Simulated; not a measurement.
# Si: energy over volume and cell shape, part 3 of 3

How does the energy of Si (Ia-3, No. 206; 8 atoms in the cell) change over two coordinates at once? A grid of runs gives the map.

DFT PBE, scalar-relativistic, plane waves, PAW. The steps go on from the part before.

### 14 Point (18.46 Å³, 1.084)

Contents of input.yaml:

```yaml
crystal:
  lattice:
    - [-3.2415152751, 3.2415152751, 3.5128301036]
    - [3.2415152751, -3.2415152751, 3.5128301036]
    - [3.2415152751, 3.2415152751, -3.5128301036]
  atoms:
    - { symbol: Si, position: [0.2028545115, 0.2028545115, 0.2028545115] }
    - { symbol: Si, position: [0.5, 0.0, 0.2971454885] }
    - { symbol: Si, position: [0.2971454885, 0.5, 0.0] }
    - { symbol: Si, position: [0.0, 0.2971454885, 0.5] }
    - { symbol: Si, position: [0.7971454885, 0.7971454885, 0.7971454885] }
    - { symbol: Si, position: [0.5, 0.0, 0.7028545115] }
    - { symbol: Si, position: [0.7028545115, 0.5, 0.0] }
    - { symbol: Si, position: [0.0, 0.7028545115, 0.5] }
basis:
  ecutwfc: 420
kpoints:
  mp_grid: { grid: [10, 10, 10] }
hamiltonian:
  xc: pbe
  pseudopotentials: { kind: paw, paw: { folder: soft_1 } }
scf:
  occupations: { method: gaussian, width: 0.15 }
output:
  forces: true
  stress: true
  eigenvalues: true
```

Started as:

```sh
$ dft run input.yaml --threads 4 --pin off --max-ram 8192MiB --backend cpu --events-out ev --progress --plain --runs-dir out
```

The log of the run (excerpt; [...] marks lines left out):

```text
Warning: RAYON_NUM_THREADS=4 ignored (pool sized by the plan → 4); use --threads N
[...]
Pseudopotentials: kind: paw
Pseudopotential: Si, paw, valence charge 4, recommended cutoff 420 eV (normal), <dir>
Functional definition: PBE
[...]
Crystal: 8 atoms, lattice volume = 147.643 Å³
Basis set: ecut = 420 eV, 2867 PW (Γ), exchange–correlation on 80×80×80 points (8 copies of the dense FFT grid, shifted against one another)
[...]
  atom   5  Si    -0.18376279     0.34705686    -0.20452994
  atom   6  Si     0.18376279    -0.34705686    -0.20452994
  atom   7  Si    -0.18376279    -0.34705686     0.20452994
  atom   8  Si     0.18376279     0.34705686     0.20452994
[...]
--- Stress (GPa, compression-positive) ---
        4.004524      -0.000000      -0.000000
       -0.000000       4.377837       0.000000
       -0.000000       0.000000      -7.749703
  P = ⅓ Tr σ = 0.2109 GPa (2.109 kbar)
--- Band table (eV; the first three rows and the last of 171) ---
[... band rows left out ...]
[...]
```

Wall time 9.8 s (4 threads of Intel Xeon Platinum 8488C (Sapphire Rapids), shared host); peak memory 0.8 GiB.

That is 37 meV/atom from the zero.

### 15 All points together

49 points were computed. Energies in meV/atom, from the relaxed crystal:

```csv
"c/a of the conventional cell ↓, volume per atom (Å³) →",16.98,17.47,17.96,18.46,18.95,19.44,19.93
1.128,128,103,88,83,85,94,108
1.084,80,56,42,37,40,50,66
1.041,50,27,14,9,13,23,40
1.000,41,17,4,0,4,14,31
0.961,50,27,13,9,13,23,39
0.923,78,54,40,35,38,48,64
0.886,120,95,81,76,78,87,102
```

On the same grid, largest force on an atom (eV/Å):

```tsv
c/a of the conventional cell ↓, volume per atom (Å³) →	16.98	17.47	17.96	18.46	18.95	19.44	19.93
1.128	1.12	0.94	0.80	0.68	0.59	0.53	0.49
1.084	0.81	0.66	0.53	0.44	0.39	0.37	0.39
1.041	0.55	0.41	0.29	0.22	0.22	0.26	0.33
1.000	0.43	0.27	0.13	0.00	0.11	0.21	0.31
0.961	0.55	0.41	0.30	0.23	0.22	0.27	0.33
0.923	0.83	0.68	0.56	0.47	0.41	0.39	0.41
0.886	1.19	1.01	0.86	0.74	0.65	0.58	0.54
```

### 16 What came out

This closing draws on all 3 parts. Changes of volume or cell count from the first structure of part 1.

| quantity | value |
| --- | --- |
| relaxed cell (conventional) | a = 6.659 Å, b = 6.659 Å, c = 6.659 Å, α = 90.00°, β = 90.00°, γ = 90.00° |
| space group (0.01 Å) | Ia-3 (No. 206) |
| volume | 18.46 Å³/atom |
| lowest point | (18.46 Å³, 1.000), 0 meV/atom |
| highest computed point | (16.98 Å³, 1.128), 128 meV/atom above the lowest |
| largest force on an atom (eV/Å) | 0.00 at (18.46 Å³, 1.000) to 1.19 at (16.98 Å³, 0.886); 0.00 at the lowest point |
| time for all points | 7.4 min on 4 threads, shared host |
| step 13, run with ecutwfc 550 eV, mp_grid.grid [8, 8, 8], mp_grid.shift [0.5, 0.5, 0.5] (against step 12) | -0.2 meV/atom |

In words: Relaxation raised the volume by 1.7 %. PBE usually gives cells somewhat too large. The lowest computed point is at (18.46 Å³, 1.000), which is the relaxed crystal itself. No other kind of well shows on this grid. The highest computed point, (16.98 Å³, 1.128), lies 128 meV/atom above the lowest. Round the minimum the two coordinates are nearly uncoupled.
